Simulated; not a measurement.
**Pt: a trial structure relaxed**

Aim: relax Pt from this start, C type (P6_3/mmc, No. 194), and see where it ends.

A COD entry behind a cell of this session may itself be a prediction, so a difference from it is no test against experiment.

Method: DFT PBE, scalar-relativistic, plane waves, PAW.

## 1. The structure to begin with

The structure is hexagonal, space group P6_3/mmc (No. 194). Conventional cell: a = 3.420 Å, b = 3.420 Å, c = 11.170 Å, α = 90.00°, β = 90.00°, γ = 120.00°. Pt (site symmetry 3m) has 4 Pt at 2.09 Å as nearest neighbours.

Structure file:

```cif
data_structure
_symmetry_space_group_name_H-M 'P6_3/mmc'
_symmetry_Int_Tables_number 194
_cell_length_a 3.4202
_cell_length_b 3.4202
_cell_length_c 11.1702
_cell_angle_alpha 90.000
_cell_angle_beta 90.000
_cell_angle_gamma 120.000
_cell_volume 113.16
loop_
_atom_site_label
_atom_site_type_symbol
_atom_site_symmetry_multiplicity
_atom_site_Wyckoff_symbol
_atom_site_fract_x
_atom_site_fract_y
_atom_site_fract_z
_atom_site_occupancy
Pt1 Pt 4 e 0.00000 0.00000 0.09375 1
Pt2 Pt 4 f 0.33333 0.66667 0.15625 1
```

## 2. Probe: one point at the start

Input file input.yaml:

```yaml
crystal:
  lattice:
    - [3.4201863684, 0.0, 0.0]
    - [-1.7100931841, 2.9619682807, 0.0]
    - [0.0, 0.0, 11.1702272128]
  atoms:
    - { symbol: Pt, position: [0.0, 0.0, 0.09375] }
    - { symbol: Pt, position: [0.0, 0.0, 0.59375] }
    - { symbol: Pt, position: [0.0, 0.0, 0.40625] }
    - { symbol: Pt, position: [0.0, 0.0, 0.90625] }
    - { symbol: Pt, position: [0.3333333333, 0.6666666667, 0.15625] }
    - { symbol: Pt, position: [0.6666666667, 0.3333333333, 0.65625] }
    - { symbol: Pt, position: [0.3333333333, 0.6666666667, 0.34375] }
    - { symbol: Pt, position: [0.6666666667, 0.3333333333, 0.84375] }
basis:
  ecutwfc: 420
kpoints:
  mp_grid: { grid: [6, 6, 2] }
hamiltonian:
  xc: pbe
scf:
  occupations: { method: gaussian, width: 0.1 }
  lower_state_search: "off"
output:
  forces: true
  stress: true
  eigenvalues: true
```

What it wrote, shortened:

```text
[...]
SCF converged after 7 iterations
Free energy (F): -100140.699034 eV
[...]
E sigma→0 (E₀):  -100140.680038 eV
Entropy (-TS):   -0.037992 eV (-4.749 meV/atom)
Fermi energy:    26.597915 eV
[...]
--- Forces (eV/Å), atoms counted from 1 ---
  atom   1  Pt     0.00000000    -0.00000000    -0.15876270
  atom   2  Pt    -0.00000000     0.00000000    -0.15876270
  atom   3  Pt     0.00000000    -0.00000000     0.15876270
  atom   4  Pt    -0.00000000     0.00000000     0.15876270
  atom   5  Pt    -0.00000000     0.00000000     0.80700095
  atom   6  Pt     0.00000000    -0.00000000     0.80700095
  atom   7  Pt    -0.00000000     0.00000000    -0.80700095
  atom   8  Pt     0.00000000    -0.00000000    -0.80700095
[...]
--- Stress (GPa, compression-positive) ---
      240.680352      -0.000000      -0.000000
       -0.000000     240.680352       0.000000
       -0.000000       0.000000     237.178524
  P = ⅓ Tr σ = 239.5131 GPa (2395.131 kbar)
--- Band table (eV; the first three rows and the last of 14) ---
[...]
```

It took 4.3 s on 1 thread of an x86-64 CPU, shared host; peak memory 0.47 GiB.

The probe gives pressure 239.5 GPa, largest force 0.81 eV/Å, gap on this mesh none (metal). With stress or forces this large, a rough relaxation on a coarse mesh goes ahead of the careful one.

(Continued in part 2 of 4.)
